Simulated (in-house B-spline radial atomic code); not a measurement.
# Pu¹⁹⁺: excited configurations

Wanted: excitation energies of Pu¹⁹⁺ as differences of total energies (ΔSCF).

The numbers are computed with in-house B-spline radial atomic code version 1 (Dirac-Hartree-Fock, average of configuration, Fermi nucleus, basis-set limit), except any that are marked as measured or tabulated.

## 1. Starting point

```
element       : plutonium (Z = 94)
charge        : +19
electrons     : 75
configuration : [Xe] 4f14 5d7
Hamiltonian   : Dirac-Coulomb
nucleus       : Fermi, rms radius 5.895 fm
```

The outer shells:

[Xe] 4f14 5d7
```
[Xe] core
4f [↑↓][↑↓][↑↓][↑↓][↑↓][↑↓][↑↓]
5d [↑↓][↑↓][↑ ][↑ ][↑ ]
```

The boxes draw the filling by Hund's rule, which heavy ions in jj coupling don't follow; these runs average over all states of the configuration.

Settings of the run:

```ini
Z = 94
electrons = 75.0
configuration = [Xe] 4f14 5d7
hamiltonian = dirac
method = hf
spin_polarised = False
nucleus = fermi
rms_radius = 5.8948
mass_number = 244
atomic_mass = 244.064204401
speed_of_light = 137.035999084
```

From the earlier run of the reference: total energy -29539.458094 hartree. Levels, eight at most:

| orbital | occupation | energy (eV) | <r> (bohr) |
| --- | --- | --- | --- |
| 4d5/2 | 6 | -1217.44 | 0.3482 |
| 4f5/2 | 6 | -851.01 | 0.3343 |
| 4f7/2 | 8 | -838.02 | 0.3394 |
| 5s1/2 | 2 | -742.76 | 0.6290 |
| 5p1/2 | 2 | -668.56 | 0.6473 |
| 5p3/2 | 4 | -598.29 | 0.7101 |
| 5d3/2 | 2.8 | -486.65 | 0.7598 |
| 5d5/2 | 4.2 | -475.09 | 0.7793 |

## 2. [Kr] 4d10 4f14 5s2 5p5 5d7 5f1

Changes to the settings of step 1:

```diff
@@ -2,3 +2,3 @@
 electrons = 75.0
-configuration = [Xe] 4f14 5d7
+configuration = [Kr] 4d10 4f14 5s2 5p5 5d7 5f1
 hamiltonian = dirac
```

Results of the run (chosen fields of its result record, rounded):

```text
{
  "status": "converged",
  "iterations": 9,
  "energy [hartree]": {"total": -29529.519268, "kinetic": 36532.6925169, "nuclear": -75438.4018775, "coulomb": 9842.92602834, "exact_exchange": -466.735935806},
  "breit [hartree]": {"gaunt": 45.36892, "retardation": -4.768424, "frequency_dependence": -1.114628},
  "qed [hartree]": {"self_energy": 37.20086, "uehling": -9.582258, "wichmann_kroll": 0.5229654},
  "total_with_corrections [hartree]": -29461.8543637,
  "orbitals [hartree, bohr; first row names the columns]": [
    ["name", "occ", "eps", "<r>"],
    ["1s1/2", 2.0, -4523.9281, 0.013226],
    ["2s1/2", 2.0, -871.15506, 0.054673],
    ["2p1/2", 2.0, -840.28675, 0.044191],
    ["2p3/2", 4.0, -683.49579, 0.054656],
    ["3s1/2", 2.0, -235.67131, 0.14231],
    ["3p1/2", 2.0, -221.63658, 0.13365],
    ["3p3/2", 4.0, -184.9211, 0.15235],
    ["3d3/2", 4.0, -162.92681, 0.1314],
    ["3d5/2", 6.0, -155.62003, 0.1369],
    ["4s1/2", 2.0, -73.259157, 0.30838],
    ["4p1/2", 2.0, -66.838715, 0.30667],
    ["4p3/2", 4.0, -56.998055, 0.34192],
    ["4d3/2", 4.0, -46.779066, 0.33747],
    ["4d5/2", 6.0, -44.964615, 0.34806],
    ["4f5/2", 6.0, -31.503699, 0.33397],
    ["4f7/2", 8.0, -31.02656, 0.33906],
    ["5s1/2", 2.0, -27.347409, 0.62763],
    ["5p1/2", 1.6667, -24.704876, 0.64563],
    ["5p3/2", 3.3333, -22.116177, 0.70793],
    ["5d3/2", 2.8, -17.983069, 0.75783],
    ["5d5/2", 4.2, -17.553338, 0.7771],
    ["5f5/2", 0.42857, -12.931238, 0.88598],
    ["5f7/2", 0.57143, -12.850517, 0.89443]
  ],
  "sum_r [bohr^k]": {"-1": 802.7139, "1": 24.67113, "2": 13.67545},
  "energy_minus_base [hartree]": 9.93882634,
  "energy_minus_base_with_corrections [hartree]": 9.90314802
}
```

Run time: 1.3 s. Hardware: 1 thread, shared host.

energy_minus_base is the energy less that of the reference run.

## 3. [Xe] 4f14 5d6 8p1

Changes to the settings of step 2:

```diff
@@ -2,3 +2,3 @@
 electrons = 75.0
-configuration = [Kr] 4d10 4f14 5s2 5p5 5d7 5f1
+configuration = [Xe] 4f14 5d6 8p1
 hamiltonian = dirac
```

From the record:

```text
{
  "status": "converged",
  "iterations": 9,
  "energy [hartree]": {"total": -29527.1396918, "kinetic": 36534.5623605, "nuclear": -75393.306679, "coulomb": 9798.76263343, "exact_exchange": -467.15800676},
  "breit [hartree]": {"gaunt": 45.4011, "retardation": -4.772815, "frequency_dependence": -1.116852},
  "qed [hartree]": {"self_energy": 37.20794, "uehling": -9.5831, "wichmann_kroll": 0.5230225},
  "total_with_corrections [hartree]": -29459.4429245,
  "orbitals [hartree, bohr; first row names the columns]": [
    ["name", "occ", "eps", "<r>"],
    ["1s1/2", 2.0, -4524.4451, 0.013227],
    ["2s1/2", 2.0, -871.76287, 0.054674],
    ["2p1/2", 2.0, -840.88249, 0.044193],
    ["2p3/2", 4.0, -684.106, 0.054657],
    ["3s1/2", 2.0, -236.31361, 0.14231],
    ["3p1/2", 2.0, -222.28114, 0.13364],
    ["3p3/2", 4.0, -185.56372, 0.15234],
    ["3d3/2", 4.0, -163.56112, 0.1314],
    ["3d5/2", 6.0, -156.25473, 0.13689],
    ["4s1/2", 2.0, -73.880054, 0.30829],
    ["4p1/2", 2.0, -67.462343, 0.30633],
    ["4p3/2", 4.0, -57.616443, 0.34141],
    ["4d3/2", 4.0, -47.380867, 0.33745],
    ["4d5/2", 6.0, -45.56446, 0.34799],
    ["5s1/2", 2.0, -28.001037, 0.6264],
    ["5p1/2", 2.0, -25.24863, 0.64407],
    ["5p3/2", 4.0, -22.631077, 0.70588],
    ["4f5/2", 6.0, -32.106502, 0.33378],
    ["4f7/2", 8.0, -31.628018, 0.33886],
    ["5d3/2", 2.4, -18.541019, 0.7532],
    ["5d5/2", 3.6, -18.107948, 0.77217],
    ["8p1/2", 0.33333, -5.442978, 2.7336],
    ["8p3/2", 0.66667, -5.1957976, 2.8648]
  ],
  "sum_r [bohr^k]": {"-1": 802.2341, "1": 26.47021, "2": 21.4087},
  "energy_minus_base [hartree]": 12.3184026,
  "energy_minus_base_with_corrections [hartree]": 12.3145873
}
```

It took 1.4 s on 1 thread, shared host.

## 4. Configuration [Kr] 4d10 4f14 5s2 5p5 5d7 6f1

Changes to the settings of step 3:

```diff
@@ -2,3 +2,3 @@
 electrons = 75.0
-configuration = [Xe] 4f14 5d6 8p1
+configuration = [Kr] 4d10 4f14 5s2 5p5 5d7 6f1
 hamiltonian = dirac
```

From the record:

```text
{
  "status": "converged",
  "iterations": 9,
  "energy [hartree]": {"total": -29524.553112, "kinetic": 36528.1207679, "nuclear": -75397.8204371, "coulomb": 9811.401044, "exact_exchange": -466.254486772},
  "breit [hartree]": {"gaunt": 45.37059, "retardation": -4.768586, "frequency_dependence": -1.114764},
  "qed [hartree]": {"self_energy": 37.20184, "uehling": -9.582429, "wichmann_kroll": 0.5229748},
  "total_with_corrections [hartree]": -29456.8860101,
  "orbitals [hartree, bohr; first row names the columns]": [
    ["name", "occ", "eps", "<r>"],
    ["1s1/2", 2.0, -4524.3635, 0.013226],
    ["2s1/2", 2.0, -871.601, 0.054673],
    ["2p1/2", 2.0, -840.73018, 0.044192],
    ["2p3/2", 4.0, -683.9419, 0.054657],
    ["3s1/2", 2.0, -236.12592, 0.14231],
    ["3p1/2", 2.0, -222.09058, 0.13365],
    ["3p3/2", 4.0, -185.37427, 0.15235],
    ["3d3/2", 4.0, -163.37958, 0.1314],
    ["3d5/2", 6.0, -156.07297, 0.13689],
    ["4s1/2", 2.0, -73.693069, 0.30832],
    ["4p1/2", 2.0, -67.272441, 0.30661],
    ["4p3/2", 4.0, -57.426762, 0.34183],
    ["4d3/2", 4.0, -47.207846, 0.33735],
    ["4d5/2", 6.0, -45.392067, 0.34792],
    ["4f5/2", 6.0, -31.93092, 0.33373],
    ["4f7/2", 8.0, -31.453136, 0.33881],
    ["5s1/2", 2.0, -27.724511, 0.62626],
    ["5p1/2", 1.6667, -25.073466, 0.64384],
    ["5p3/2", 3.3333, -22.465231, 0.70538],
    ["5d3/2", 2.8, -18.305406, 0.75364],
    ["5d5/2", 4.2, -17.86989, 0.77256],
    ["6f5/2", 0.42857, -7.9221226, 1.6246],
    ["6f7/2", 0.57143, -7.8833794, 1.634]
  ],
  "sum_r [bohr^k]": {"-1": 802.2822, "1": 25.35976, "2": 15.68042},
  "energy_minus_base [hartree]": 14.9049824,
  "energy_minus_base_with_corrections [hartree]": 14.8715017
}
```

Wall time 1.3 s (1 thread, shared host).

## 5. Configuration [Kr] 4d10 4f14 5s2 5p5 5d7 8f1

Changes to the settings of step 4:

```diff
@@ -2,3 +2,3 @@
 electrons = 75.0
-configuration = [Kr] 4d10 4f14 5s2 5p5 5d7 6f1
+configuration = [Kr] 4d10 4f14 5s2 5p5 5d7 8f1
 hamiltonian = dirac
```

From the record:

```text
{
  "status": "converged",
  "iterations": 9,
  "energy [hartree]": {"total": -29520.6611533, "kinetic": 36524.3603947, "nuclear": -75364.7585414, "coulomb": 9785.88809314, "exact_exchange": -466.151099788},
  "breit [hartree]": {"gaunt": 45.37076, "retardation": -4.768553, "frequency_dependence": -1.114811},
  "qed [hartree]": {"self_energy": 37.20221, "uehling": -9.582495, "wichmann_kroll": 0.5229784},
  "total_with_corrections [hartree]": -29452.9935923,
  "orbitals [hartree, bohr; first row names the columns]": [
    ["name", "occ", "eps", "<r>"],
    ["1s1/2", 2.0, -4524.7166, 0.013226],
    ["2s1/2", 2.0, -871.95781, 0.054673],
    ["2p1/2", 2.0, -841.08613, 0.044192],
    ["2p3/2", 4.0, -684.29875, 0.054657],
    ["3s1/2", 2.0, -236.48436, 0.14231],
    ["3p1/2", 2.0, -222.44897, 0.13365],
    ["3p3/2", 4.0, -185.7319, 0.15235],
    ["3d3/2", 4.0, -163.73754, 0.13139],
    ["3d5/2", 6.0, -156.43086, 0.13689],
    ["4s1/2", 2.0, -74.040405, 0.3083],
    ["4p1/2", 2.0, -67.619758, 0.30658],
    ["4p3/2", 4.0, -57.771485, 0.34179],
    ["4d3/2", 4.0, -47.552701, 0.33729],
    ["4d5/2", 6.0, -45.736204, 0.34784],
    ["4f5/2", 6.0, -32.275522, 0.33362],
    ["4f7/2", 8.0, -31.797383, 0.3387],
    ["5s1/2", 2.0, -28.046272, 0.62584],
    ["5p1/2", 1.6667, -25.392981, 0.64334],
    ["5p3/2", 3.3333, -22.779013, 0.7047],
    ["5d3/2", 2.8, -18.613882, 0.75261],
    ["5d5/2", 4.2, -18.176779, 0.77144],
    ["8f5/2", 0.42857, -4.0141615, 3.4583],
    ["8f7/2", 0.57143, -4.0005659, 3.4709]
  ],
  "sum_r [bohr^k]": {"-1": 801.9304, "1": 27.18122, "2": 26.16724},
  "energy_minus_base [hartree]": 18.7969411,
  "energy_minus_base_with_corrections [hartree]": 18.7639195
}
```

It took 1.5 s on 1 thread, shared host.

## 6. Run with [Kr] 4d10 4f14 5s2 5p5 5d7 7p1

Changes to the settings of step 5:

```diff
@@ -2,3 +2,3 @@
 electrons = 75.0
-configuration = [Kr] 4d10 4f14 5s2 5p5 5d7 8f1
+configuration = [Kr] 4d10 4f14 5s2 5p5 5d7 7p1
 hamiltonian = dirac
```

From the record:

```text
{
  "status": "converged",
  "iterations": 9,
  "energy [hartree]": {"total": -29524.2320588, "kinetic": 36528.5587049, "nuclear": -75389.3652318, "coulomb": 9802.7938141, "exact_exchange": -466.21934604},
  "breit [hartree]": {"gaunt": 45.37752, "retardation": -4.769577, "frequency_dependence": -1.115131},
  "qed [hartree]": {"self_energy": 37.20307, "uehling": -9.582566, "wichmann_kroll": 0.5229839},
  "total_with_corrections [hartree]": -29456.5582791,
  "orbitals [hartree, bohr; first row names the columns]": [
    ["name", "occ", "eps", "<r>"],
    ["1s1/2", 2.0, -4524.4594, 0.013227],
    ["2s1/2", 2.0, -871.71512, 0.054673],
    ["2p1/2", 2.0, -840.84116, 0.044192],
    ["2p3/2", 4.0, -684.05656, 0.054657],
    ["3s1/2", 2.0, -236.25323, 0.14231],
    ["3p1/2", 2.0, -222.2176, 0.13365],
    ["3p3/2", 4.0, -185.50143, 0.15235],
    ["3d3/2", 4.0, -163.5048, 0.1314],
    ["3d5/2", 6.0, -156.19851, 0.13689],
    ["4s1/2", 2.0, -73.814534, 0.3083],
    ["4p1/2", 2.0, -67.394204, 0.30658],
    ["4p3/2", 4.0, -57.54665, 0.3418],
    ["4d3/2", 4.0, -47.326307, 0.33731],
    ["4d5/2", 6.0, -45.510061, 0.34787],
    ["4f5/2", 6.0, -32.048689, 0.33367],
    ["4f7/2", 8.0, -31.570622, 0.33875],
    ["5s1/2", 2.0, -27.831636, 0.62596],
    ["5p1/2", 1.6667, -25.179079, 0.64346],
    ["5p3/2", 3.3333, -22.567484, 0.70493],
    ["5d3/2", 2.8, -18.402451, 0.7532],
    ["5d5/2", 4.2, -17.9661, 0.77208],
    ["7p1/2", 0.33333, -7.8644873, 1.8911],
    ["7p3/2", 0.66667, -7.4345358, 2.0015]
  ],
  "sum_r [bohr^k]": {"-1": 802.1922, "1": 25.68695, "2": 16.96973},
  "energy_minus_base [hartree]": 15.2260356,
  "energy_minus_base_with_corrections [hartree]": 15.1992326
}
```

Run time: 1.4 s. Hardware: 1 thread, shared host.

## 7. All configurations in order

| net move | configuration | energy above the reference (eV) | with Breit, QED, recoil (eV) | largest <r> (bohr) |
| --- | --- | --- | --- | --- |
| 5p → 5f | [Kr] 4d10 4f14 5s2 5p5 5d7 5f1 | 270.45 | 269.48 | 0.894 |
| 5d → 8p | [Xe] 4f14 5d6 8p1 | 335.20 | 335.10 | 2.86 |
| 5p → 6f | [Kr] 4d10 4f14 5s2 5p5 5d7 6f1 | 405.59 | 404.67 | 1.63 |
| 5p → 7p | [Kr] 4d10 4f14 5s2 5p5 5d7 7p1 | 414.32 | 413.59 | 2.00 |
| 5p → 8f | [Kr] 4d10 4f14 5s2 5p5 5d7 8f1 | 511.49 | 510.59 | 3.47 |

Quantum defects of the promoted electron, δ = n − ζ/√(−2ε) with ζ = 20 and ε its orbital energy in hartree:

| promotion | δ |
| --- | --- |
| 5d → 8p | 1.844 |
| 5p → 6f | 0.968 |
| 5p → 7p | 1.863 |
| 5p → 8f | 0.935 |

**Reading.** At the bottom stands 5p → 5f (270.45 eV), at the top 5p → 8f (511.49 eV). 1 of them lies more than 2 % above the ionisation threshold that Koopmans' theorem gives (475.09 eV), where such states can decay by emitting an electron. Of those tabulated, the defect is largest for 7p (1.86) and least for 8f (0.93). Two partly filled shells share a symmetry and can mix in the average, which may lower the energy, for: 5p → 7p. These are averages over configurations, without correlation, not spectroscopic levels.
